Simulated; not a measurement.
Molecular dynamics of K7Pb4O8, charge -1

Input:

```yaml
crystal:
  lattice:
    - [7.327324, 0.0, 0.0]
    - [3.621835, 6.580018, 0.0]
    - [3.424241, -0.836796, 9.332434]
  atoms:
    - { symbol: K, position: [0.07107858, 0.93278957, 0.15059661] }
    - { symbol: K, position: [0.93524986, 0.52055813, 0.86348988] }
    - { symbol: K, position: [0.95445084, 0.05611872, 0.80538465] }
    - { symbol: K, position: [0.52306311, 0.4842145, 0.15579205] }
    - { symbol: K, position: [0.05423795, 0.43329517, 0.19085773] }
    - { symbol: K, position: [0.43512091, 0.54550033, 0.82597327] }
    - { symbol: K, position: [0.70250295, 0.7916964, 0.50373297] }
    - { symbol: Pb, position: [0.583453, 0.92865243, 0.16758043] }
    - { symbol: Pb, position: [0.27146962, 0.72568204, 0.4832028] }
    - { symbol: Pb, position: [0.67999376, 0.30848639, 0.49987968] }
    - { symbol: Pb, position: [0.48452483, 0.02067052, 0.85539362] }
    - { symbol: O, position: [0.48392825, 0.7992023, 0.02880933] }
    - { symbol: O, position: [0.77838193, 0.44931807, 0.61410935] }
    - { symbol: O, position: [0.94348157, 0.76929783, 0.05692101] }
    - { symbol: O, position: [0.51411532, 0.20076829, 0.98444867] }
    - { symbol: O, position: [0.15168278, 0.1834048, 0.95424013] }
    - { symbol: O, position: [0.12313924, 0.67602918, 0.35080441] }
    - { symbol: O, position: [0.64777102, 0.56722854, 0.33427468] }
    - { symbol: O, position: [0.32335685, 0.47766537, 0.62197903] }
total_charge: -1
basis:
  ecutwfc: 420.0
kpoints:
  mp_grid: { grid: [2, 2, 1] }
hamiltonian:
  xc: pbe
  dispersion: d3bj
scf:
  occupations: { method: fermi_dirac, width: 0.05 }
  lower_state_search: "off"
md:
  timestep: 1
  n_steps: 400
  ensemble: nvt_langevin
  temperature: 1120.0
  initial_velocities: maxwell_boltzmann
  seed: 547529
  friction: 0.005
```

Command:

```bash
$ dft run input.yaml --threads 2 --pin off --max-ram 5120MiB --backend cpu --events-out ev --progress --plain --runs-dir out
```

It goes on from the last frame of an earlier run, with new velocities.

Output, in part (step lines):

```
md step     0: t =     0.00 fs  T =  1061.1 K  F+E_penalty+E_count = -62929.14245603 eV  E_kin = 2.605882 eV  (14 SCF iters)
md step     1: t =     1.00 fs  T =  1058.9 K  F+E_penalty+E_count = -62929.10683279 eV  E_kin = 2.600500 eV  (9 SCF iters)
md step     2: t =     2.00 fs  T =  1070.9 K  F+E_penalty+E_count = -62929.07121545 eV  E_kin = 2.629949 eV  (9 SCF iters)
md step     3: t =     3.00 fs  T =  1081.6 K  F+E_penalty+E_count = -62929.03663752 eV  E_kin = 2.656413 eV  (9 SCF iters)
md step     4: t =     4.00 fs  T =  1067.6 K  F+E_penalty+E_count = -62929.00469357 eV  E_kin = 2.621847 eV  (9 SCF iters)
md step     5: t =     5.00 fs  T =  1057.2 K  F+E_penalty+E_count = -62928.97406842 eV  E_kin = 2.596340 eV  (6 SCF iters)
md step     6: t =     6.00 fs  T =  1086.7 K  F+E_penalty+E_count = -62928.94041472 eV  E_kin = 2.668813 eV  (6 SCF iters)
md step     7: t =     7.00 fs  T =  1060.6 K  F+E_penalty+E_count = -62928.90947619 eV  E_kin = 2.604778 eV  (6 SCF iters)
[... lines left out ...]
md step   400: t =   400.00 fs  T =  1261.0 K  F+E_penalty+E_count = -62928.91276347 eV  E_kin = 3.097019 eV  (10 SCF iters)
```

The steps, from the saved trajectory:

```json
{"time (fs)": "0", "T (K)": "1061", "potential energy less start (eV)": "0.000"}
{"time (fs)": "13", "T (K)": "1078", "potential energy less start (eV)": "0.348"}
{"time (fs)": "26", "T (K)": "1149", "potential energy less start (eV)": "0.484"}
{"time (fs)": "39", "T (K)": "1144", "potential energy less start (eV)": "0.671"}
{"time (fs)": "52", "T (K)": "924", "potential energy less start (eV)": "1.002"}
{"time (fs)": "65", "T (K)": "830", "potential energy less start (eV)": "1.204"}
{"time (fs)": "78", "T (K)": "1167", "potential energy less start (eV)": "0.630"}
{"time (fs)": "91", "T (K)": "1245", "potential energy less start (eV)": "0.197"}
{"time (fs)": "104", "T (K)": "1250", "potential energy less start (eV)": "0.223"}
{"time (fs)": "117", "T (K)": "1252", "potential energy less start (eV)": "0.097"}
{"time (fs)": "130", "T (K)": "1328", "potential energy less start (eV)": "0.221"}
{"time (fs)": "143", "T (K)": "1218", "potential energy less start (eV)": "0.768"}
{"time (fs)": "156", "T (K)": "1033", "potential energy less start (eV)": "0.734"}
{"time (fs)": "169", "T (K)": "1194", "potential energy less start (eV)": "0.575"}
{"time (fs)": "182", "T (K)": "1415", "potential energy less start (eV)": "0.331"}
{"time (fs)": "195", "T (K)": "1002", "potential energy less start (eV)": "0.961"}
{"time (fs)": "208", "T (K)": "1376", "potential energy less start (eV)": "0.318"}
{"time (fs)": "221", "T (K)": "1478", "potential energy less start (eV)": "-0.187"}
{"time (fs)": "234", "T (K)": "1080", "potential energy less start (eV)": "0.310"}
{"time (fs)": "247", "T (K)": "785", "potential energy less start (eV)": "0.782"}
{"time (fs)": "260", "T (K)": "1058", "potential energy less start (eV)": "0.330"}
{"time (fs)": "273", "T (K)": "1109", "potential energy less start (eV)": "0.053"}
{"time (fs)": "286", "T (K)": "1017", "potential energy less start (eV)": "0.375"}
{"time (fs)": "299", "T (K)": "860", "potential energy less start (eV)": "0.414"}
{"time (fs)": "312", "T (K)": "1110", "potential energy less start (eV)": "-0.083"}
{"time (fs)": "325", "T (K)": "952", "potential energy less start (eV)": "0.109"}
{"time (fs)": "338", "T (K)": "966", "potential energy less start (eV)": "0.286"}
{"time (fs)": "351", "T (K)": "1070", "potential energy less start (eV)": "0.252"}
{"time (fs)": "364", "T (K)": "999", "potential energy less start (eV)": "0.492"}
{"time (fs)": "377", "T (K)": "979", "potential energy less start (eV)": "0.565"}
{"time (fs)": "390", "T (K)": "1138", "potential energy less start (eV)": "0.233"}
```

The run went to its last step. A run of 0.4 ps of so small a system gives no equilibrium averages. Limits of this set-up: coarse k mesh, no spin, though dangling bonds at a vacancy may carry it, a small cell, in which the defect meets its images, a typed lattice constant that wasn't relaxed here, charged cell in a uniform background, uncorrected.

Mean squared displacements from the first frame to the last, about the centre of mass: K 0.40 Å², Pb 0.35 Å², O 0.43 Å².

Last frame:

```xyz
19
Lattice="7.3273 0.0000 0.0000 3.6218 6.5800 0.0000 3.4242 -0.8368 9.3324" Properties=species:S:1:pos:R:3
K 4.729 6.542 2.046
K 11.699 3.117 7.537
K 9.616 -0.214 7.517
K 6.648 2.969 1.336
K 3.078 3.263 2.057
K 8.359 3.099 8.330
K 10.122 4.295 5.168
Pb 8.259 6.240 1.475
Pb 7.011 4.983 4.380
Pb 7.666 1.760 5.301
Pb 6.001 -0.138 8.269
O 6.928 5.464 -0.018
O 9.627 1.952 6.290
O 10.021 5.736 0.463
O 7.831 0.840 9.448
O 4.724 1.018 9.119
O 5.072 4.401 3.285
O 8.235 3.274 3.565
O 7.199 3.619 6.232
```

Run time: 24 min on 2 threads of AMD EPYC 7B13 (Zen 3), on a shared host, peak memory 1.1 GiB.
